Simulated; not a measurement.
# CH₆AlFGe: single points with varied inputs, part 2 of 2

Gaussian basis; the settings change from run to run. Earlier steps stand in the parts before.

## 6. wPBEh/pcseg-2

Options: charge -1, multiplicity 2, a point charge of 2.00 e beside it, the search for lower states set to light.

The input, in.yaml:

```yaml
crystal:
  periodic: [false, false, false]
  atoms:
    - {symbol: C, position_ang: [0.083568, 1.497300, -1.299866]}
    - {symbol: Al, position_ang: [0.742945, 0.230794, 0.013924]}
    - {symbol: F, position_ang: [2.345847, 0.320206, 0.421586]}
    - {symbol: Ge, position_ang: [-0.525960, -1.537260, 1.186655]}
    - {symbol: H, position_ang: [0.648510, 1.413865, -2.233764]}
    - {symbol: H, position_ang: [0.215145, 2.524049, -0.943254]}
    - {symbol: H, position_ang: [-0.974682, 1.351344, -1.528092]}
    - {symbol: H, position_ang: [0.048132, -2.938097, 0.899463]}
    - {symbol: H, position_ang: [-0.490363, -1.348015, 2.715439]}
    - {symbol: H, position_ang: [-2.010041, -1.565287, 0.770809]}
basis:
  gaussian: {orbitals: pcseg-2, point_charges: [{charge: 2.00, position_ang: [6.229, -0.243, 0.332]}]}
total_charge: -1
magnetization: {spin_polarized: true, initial_magnetization: 1}
hamiltonian: {xc: {name: wPBEh}}
scf: {lower_state_search: light}
```

Command:

```console
dft run in.yaml --threads 4 --pin off --events-out ev --progress --plain --max-ram 10444MiB
```

What it wrote:

```text
Functional definition: wPBEh
  name "wPBEh"
  cite "Heyd, Scuseria & Ernzerhof, J. Chem. Phys. 118, 8207 (2003) doi:10.1063/1.1564060"
  cite "Krukau, Vydrov, Izmaylov & Scuseria, J. Chem. Phys. 125, 224106 (2006) doi:10.1063/1.2404663"
  cite "Heyd & Scuseria, J. Chem. Phys. 120, 7274 (2004) doi:10.1063/1.1668634"
  cite "Ernzerhof & Perdew, J. Chem. Phys. 109, 3313 (1998) doi:10.1063/1.476928"
  cite "Perdew, Burke & Ernzerhof, Phys. Rev. Lett. 77, 3865 (1996) doi:10.1103/PhysRevLett.77.3865"
  parent pbe
  parameter a = 0.25
  parameter omega = 0.11/bohr
  exchange = wpbe_x - a*pbe_x_sr(omega) + a*exact_x_sr(omega)
  correlation = pbe_c
1296 factors; their error is unknown
93 factors; integrals over basis functions are off by at most 6.0e-7 eV
mean field evaluation 1: about -66959.1860 eV, gradient 3.3e1 eV
mean field evaluation 2: about -66955.2050 eV, gradient 4.0e1 eV
mean field evaluation 4: about -66964.1647 eV, gradient 1.5e0 eV
mean field evaluation 8: about -66964.1788 eV, gradient 8.7e-2 eV
mean field evaluation 16: about -66964.4325 eV, gradient 3.6e-3 eV
mean field evaluation 32: about -66964.3772 eV, gradient 1.2e0 eV
mean field -66964.43251761 eV, -2460.8975048995 hartree, gradient 8.6e-6 eV, S^2 0.751052; 3 other end points of the search recorded, 0 dependent functions left out
reference -66964.43258032 eV, -2460.8975072043 hartree; 34, 33 occupied and 187, 188 virtual orbitals, 1296 factors
Total energy: -66964.43258032 eV, -2460.8975072043 hartree
```

It took 7.5 s on 4 threads of Arm Neoverse V2, shared host; peak memory 0.83 GiB.

⟨S²⟩ 0.751.

## 7. r2SCAN50/def2-TZVPD

This run has charge -1, multiplicity 2, restricted open-shell orbitals.

in.yaml, as its differences from that of step 6:

```diff
@@ -14,6 +14,5 @@
 basis:
-  gaussian: {orbitals: pcseg-2, point_charges: [{charge: 2.00, position_ang: [6.229, -0.243, 0.332]}]}
+  gaussian: {orbitals: def2-TZVPD}
 total_charge: -1
-magnetization: {spin_polarized: true, initial_magnetization: 1}
-hamiltonian: {xc: {name: wPBEh}}
-scf: {lower_state_search: light}
+magnetization: {spin_polarized: false, initial_magnetization: 1}
+hamiltonian: {xc: {name: r2SCAN50}}
```

Same command.

What it wrote:

```text
Functional definition: r2SCAN50
  name "r2SCAN50"
  cite "Bursch, Neugebauer, Ehlert & Grimme, J. Chem. Phys. 156, 134105 (2022) doi:10.1063/5.0086040"
  cite "Furness, Kaplan, Ning, Perdew & Sun, J. Phys. Chem. Lett. 11, 8208 (2020) doi:10.1021/acs.jpclett.0c02405"
  cite "Furness, Kaplan, Ning, Perdew & Sun, J. Phys. Chem. Lett. 11, 9248 (2020) doi:10.1021/acs.jpclett.0c03077"
  parent r2scan
  parameter a = 0.5
  parameter k0 = 0.174
  parameter k1 = 0.065
  parameter a1 = 4.9479
  exchange = (1 - a)*r2scan_x(k0 = k0, k1 = k1, a1 = a1) + a*exact_x
  correlation = r2scan_c
1524 factors; their error is unknown
mean field evaluation 1: about -66962.4141 eV, gradient 3.3e1 eV
mean field evaluation 2: about -66963.1462 eV, gradient 2.9e1 eV
mean field evaluation 4: about -66965.2919 eV, gradient 1.3e0 eV
mean field evaluation 8: about -66965.3061 eV, gradient 2.4e-1 eV
mean field evaluation 16: about -66965.6301 eV, gradient 2.0e0 eV
mean field evaluation 32: about -66966.2417 eV, gradient 3.9e-6 eV
mean field -66966.24173298 eV, -2460.9639923381 hartree, gradient 3.9e-6 eV, S^2 0.750000; 5 other end points of the search recorded, 0 dependent functions left out
reference -66966.24175028 eV, -2460.9639929738 hartree; 34, 33 occupied and 194, 195 virtual orbitals, 1524 factors
Total energy: -66966.24175028 eV, -2460.9639929738 hartree
```

Run time: 30 s. Hardware: 4 threads of Arm Neoverse V2, shared host; peak memory 1.4 GiB.

## 8. CAM-B3LYP/def2-mTZVPP

Options: multiplicity 3, D3(BJ) dispersion, the search for lower states set to light.

in.yaml, as its differences from that of step 7:

```diff
@@ -14,5 +14,5 @@
 basis:
-  gaussian: {orbitals: def2-TZVPD}
-total_charge: -1
-magnetization: {spin_polarized: false, initial_magnetization: 1}
-hamiltonian: {xc: {name: r2SCAN50}}
+  gaussian: {orbitals: def2-mTZVPP}
+magnetization: {spin_polarized: true, initial_magnetization: 2}
+hamiltonian: {xc: {name: CAM-B3LYP}, dispersion: d3bj}
+scf: {lower_state_search: light}
```

Launched as before.

What it wrote:

```text
Functional definition: CAM-B3LYP
  name "CAM-B3LYP"
  cite "Yanai, Tew & Handy, Chem. Phys. Lett. 393, 51 (2004) doi:10.1016/j.cplett.2004.06.011"
  cite "Iikura, Tsuneda, Yanai & Hirao, J. Chem. Phys. 115, 3540 (2001) doi:10.1063/1.1383587"
  cite "Becke, Phys. Rev. A 38, 3098 (1988) doi:10.1103/PhysRevA.38.3098"
  cite "Lee, Yang & Parr, Phys. Rev. B 37, 785 (1988) doi:10.1103/PhysRevB.37.785"
  cite "Vosko, Wilk & Nusair, Can. J. Phys. 58, 1200 (1980) doi:10.1139/p80-159"
  parameter alpha = 0.19
  parameter beta = 0.46
  parameter omega = 0.33/bohr
  parameter ac = 0.81
  # Exact exchange under (alpha + beta erf(omega r))/r, Becke's under what is left of 1/r.
  exchange = (1 - alpha - beta)*b88_x + beta*b88_x_sr(omega) + alpha*exact_x + beta*exact_x_lr(omega)
  correlation = (1 - ac)*vwn5_c + ac*lyp_c
1214 factors; integrals over basis functions are off by at most 1.2e-3 eV
372 factors; integrals over basis functions are off by at most 1.2e-5 eV
mean field evaluation 1: about -66960.4724 eV, gradient 4.2e1 eV
mean field evaluation 2: about -66954.4554 eV, gradient 6.0e1 eV
mean field evaluation 4: about -66966.9753 eV, gradient 3.0e0 eV
mean field evaluation 8: about -66967.1188 eV, gradient 5.3e-1 eV
mean field evaluation 16: about -66968.2356 eV, gradient 4.1e-1 eV
mean field -66968.23860529 eV, -2461.0373760421 hartree, gradient 3.2e-5 eV, S^2 2.004302; 2 other end points of the search recorded, 0 dependent functions left out
reference -66968.23874843 eV, -2461.0373813021 hartree; 34, 32 occupied and 97, 99 virtual orbitals, 1214 factors
Total energy: -66968.39114467 eV, -2461.0429817608 hartree
```

It took 3.6 s on 4 threads of Arm Neoverse V2, shared host; peak memory 0.5 GiB.

⟨S²⟩ 2.004.

## 9. wB97/def2-mTZVPP

Set apart from the defaults: multiplicity 3, coordinates scaled by 1.25.

The input, in.yaml:

```yaml
crystal:
  periodic: [false, false, false]
  atoms:
    - {symbol: C, position_ang: [0.104460, 1.871626, -1.624832]}
    - {symbol: Al, position_ang: [0.928682, 0.288492, 0.017405]}
    - {symbol: F, position_ang: [2.932309, 0.400258, 0.526983]}
    - {symbol: Ge, position_ang: [-0.657451, -1.921575, 1.483319]}
    - {symbol: H, position_ang: [0.810638, 1.767331, -2.792204]}
    - {symbol: H, position_ang: [0.268932, 3.155061, -1.179067]}
    - {symbol: H, position_ang: [-1.218353, 1.689180, -1.910116]}
    - {symbol: H, position_ang: [0.060164, -3.672621, 1.124329]}
    - {symbol: H, position_ang: [-0.612954, -1.685019, 3.394299]}
    - {symbol: H, position_ang: [-2.512551, -1.956609, 0.963511]}
basis:
  gaussian: {orbitals: def2-mTZVPP}
magnetization: {spin_polarized: true, initial_magnetization: 2}
hamiltonian: {xc: {name: wB97}}
```

Same command.

What it wrote:

```text
Functional definition: wB97
  name "wB97"
  cite "Chai & Head-Gordon, J. Chem. Phys. 128, 084106 (2008) doi:10.1063/1.2834918"
  cite "Becke, J. Chem. Phys. 107, 8554 (1997) doi:10.1063/1.475007"
  parameter omega = 0.4/bohr
  parameter cx1 = 1.13116
  parameter cx2 = -2.74915
  parameter cx3 = 12.0900
  parameter cx4 = -5.71642
  parameter css1 = -2.55352
  parameter css2 = 11.8926
  parameter css3 = -26.9452
  parameter css4 = 17.0927
  parameter cos1 = 3.99051
  parameter cos2 = -17.0066
  parameter cos3 = 1.07292
  parameter cos4 = 8.88211
  # The coefficients of nought are those of the uniform gas.
  exchange = spin_sum(e_x_unif_sr(omega)*poly(b97_u_x, 1, cx1, cx2, cx3, cx4)) + exact_x_lr(omega)
  correlation = spin_sum(e_c_pw_same_spin*poly(b97_u_same, 1, css1, css2, css3, css4))
      + integral(e_c_pw_opposite_spin*poly(b97_u_opposite, 1, cos1, cos2, cos3, cos4))
1258 factors; their error is unknown
433 factors; integrals over basis functions are off by at most 3.7e-5 eV
mean field evaluation 1: about -66959.1152 eV, gradient 3.4e1 eV
mean field evaluation 2: about -66950.1213 eV, gradient 6.6e1 eV
mean field evaluation 4: about -66963.6491 eV, gradient 3.2e0 eV
mean field evaluation 8: about -66963.7311 eV, gradient 2.5e-1 eV
mean field evaluation 16: about -66963.6959 eV, gradient 3.5e-3 eV
mean field -66963.69585213 eV, -2460.8704329425 hartree, gradient 5.5e-5 eV, S^2 2.029508; 2 other end points of the search recorded, 0 dependent functions left out
reference -66963.69584141 eV, -2460.8704325485 hartree; 34, 32 occupied and 97, 99 virtual orbitals, 1258 factors
Total energy: -66963.69584141 eV, -2460.8704325485 hartree
```

It took 5.5 s on 4 threads of Arm Neoverse V2, shared host.

⟨S²⟩ 2.030.

## 10. wPBEh/def2-SVPD

The input, in.yaml:

```yaml
crystal:
  periodic: [false, false, false]
  atoms:
    - {symbol: C, position_ang: [0.083568, 1.497300, -1.299866]}
    - {symbol: Al, position_ang: [0.742945, 0.230794, 0.013924]}
    - {symbol: F, position_ang: [2.345847, 0.320206, 0.421586]}
    - {symbol: Ge, position_ang: [-0.525960, -1.537260, 1.186655]}
    - {symbol: H, position_ang: [0.648510, 1.413865, -2.233764]}
    - {symbol: H, position_ang: [0.215145, 2.524049, -0.943254]}
    - {symbol: H, position_ang: [-0.974682, 1.351344, -1.528092]}
    - {symbol: H, position_ang: [0.048132, -2.938097, 0.899463]}
    - {symbol: H, position_ang: [-0.490363, -1.348015, 2.715439]}
    - {symbol: H, position_ang: [-2.010041, -1.565287, 0.770809]}
basis:
  gaussian: {orbitals: def2-SVPD}
hamiltonian: {xc: {name: wPBEh}}
```

Launched as before.

What it wrote:

```text
Functional definition: wPBEh
  name "wPBEh"
  cite "Heyd, Scuseria & Ernzerhof, J. Chem. Phys. 118, 8207 (2003) doi:10.1063/1.1564060"
  cite "Krukau, Vydrov, Izmaylov & Scuseria, J. Chem. Phys. 125, 224106 (2006) doi:10.1063/1.2404663"
  cite "Heyd & Scuseria, J. Chem. Phys. 120, 7274 (2004) doi:10.1063/1.1668634"
  cite "Ernzerhof & Perdew, J. Chem. Phys. 109, 3313 (1998) doi:10.1063/1.476928"
  cite "Perdew, Burke & Ernzerhof, Phys. Rev. Lett. 77, 3865 (1996) doi:10.1103/PhysRevLett.77.3865"
  parent pbe
  parameter a = 0.25
  parameter omega = 0.11/bohr
  exchange = wpbe_x - a*pbe_x_sr(omega) + a*exact_x_sr(omega)
  correlation = pbe_c
1427 factors; their error is unknown
182 factors; integrals over basis functions are off by at most 3.9e-7 eV
mean field evaluation 1: about -66936.1467 eV, gradient 5.9e1 eV
mean field evaluation 2: about -66927.2506 eV, gradient 8.8e1 eV
mean field evaluation 4: about -66943.4176 eV, gradient 4.5e0 eV
mean field evaluation 8: about -66943.4646 eV, gradient 7.0e-2 eV
mean field evaluation 16: about -66943.7112 eV, gradient 4.2e-5 eV
mean field -66943.71117873 eV, -2460.1360097411 hartree, gradient 4.2e-5 eV, S^2 0.000000; 0 other end points of the search recorded, 0 dependent functions left out
reference -66943.71123619 eV, -2460.1360118528 hartree; 33, 33 occupied and 120, 120 virtual orbitals, 1427 factors
Total energy: -66943.71123619 eV, -2460.1360118528 hartree
```

It took 1.7 s on 4 threads of Arm Neoverse V2, shared host.

## 11. The runs in one table

| level | charge | multiplicity | geometry | functions | energy (eV) | time |
| --- | --- | --- | --- | --- | --- | --- |
| wB97/aug-cc-pVTZ | 0 | 1 | relaxed | 339 | -66975.485 | 13 s |
| r2SCAN/x2c-TZVPPall | 0 | 1 | shaken | 236 | -67573.962 | 3.5 s |
| PBE0-DH/x2c-TZVPPall | 0 | 3 | shaken | 236 | -67549.546 | 7 s |
| wB97/6-31G | -1 | 2 | relaxed | 72 | -66959.933 | 16 s |
| wPBEh/pcseg-2 | -1 | 2 | relaxed, point charge | 221 | -66964.433 | 7.5 s |
| r2SCAN50/def2-TZVPD | -1 | 2 | relaxed | 228 | -66966.242 | 30 s |
| CAM-B3LYP/def2-mTZVPP | 0 | 3 | relaxed | 131 | -66968.391 | 3.6 s |
| wB97/def2-mTZVPP | 0 | 3 | scaled | 131 | -66963.696 | 5.5 s |
| wPBEh/def2-SVPD | 0 | 1 | relaxed | 153 | -66943.711 | 1.7 s |

## 12. What came out

This closing draws on all 2 parts.

| quantity | value |
| --- | --- |
| runs | 9 |
| quickest | wPBEh/def2-SVPD, 1.7 s |
| slowest | r2SCAN50/def2-TZVPD, 30 s |
| spread of total energies, same state and geometry | 31.8 eV |

**Reading.** r2SCAN50/def2-TZVPD took 18 times as long as wPBEh/def2-SVPD. The jobs differ in tasks and options as well as level. At the PBE0-D4/def2-TZVP geometry and in the same state, runs without warnings or point charges leave forces up to 0.56 eV/Å (wB97/aug-cc-pVTZ), against 6.3 eV/Å where the atoms were moved.
